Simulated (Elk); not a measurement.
## AgCl (Chlorargyrite) under changes of volume

One of the cells (20.868 Å³/atom); the others are scaled copies at fixed shape and fractional positions:

```xyz
2
Lattice="0.0000 2.7531 2.7531 2.7531 0.0000 2.7531 2.7531 2.7531 0.0000" Properties=species:S:1:pos:R:3 pbc="T T T"
Ag    0.0000    0.0000    0.0000
Cl    2.7531    2.7531    2.7531
```

```yaml
Program: Elk 11.2.3 (patched build)
Functional: PBE
Potentials_or_basis: APW+lo converged
rgkmax: 10
k_mesh: 8 × 8 × 8
Occupations: fermi-dirac, width 0.05 eV
Spin: no spin polarisation
```

```csv
volume (Å³/atom),energy over the lowest point (meV/atom),gap on the mesh (eV)
19.231,63.60,0.91
19.640,44.38,0.91
20.049,?,?
20.868,8.95,0.91
21.277,3.23,0.91
21.686,0.00,0.92
```

**Question.** What does the run at 20.049 Å³/atom give?

**Answer.** Energy over the lowest point 29.15 meV/atom; gap on the mesh 0.90 eV.

Worked out: A Birch-Murnaghan fit of order 3 (a polynomial in V^(-2/3)) to the other rows has its minimum at 22.10 Å³/atom, just outside them, with B0 = V·E''(V) = 41 GPa and B' = 5.4. It gives 29.16 meV/atom at 20.049 Å³/atom, against the run's 29.15. 

Energies are extrapolated to zero smearing.

A mesh can miss the band edges. Spin-orbit coupling on Ag is left out.

Timing: 6 timed runs behind this (PBE equation of state; inputs of 2 atoms) took 18 to 20 s of wall time each (median 20 s), on 4 threads of Arm Neoverse V2. Launch command: `OMP_NUM_THREADS=4 elk`. The hosts were shared with other jobs, which can slow a run.
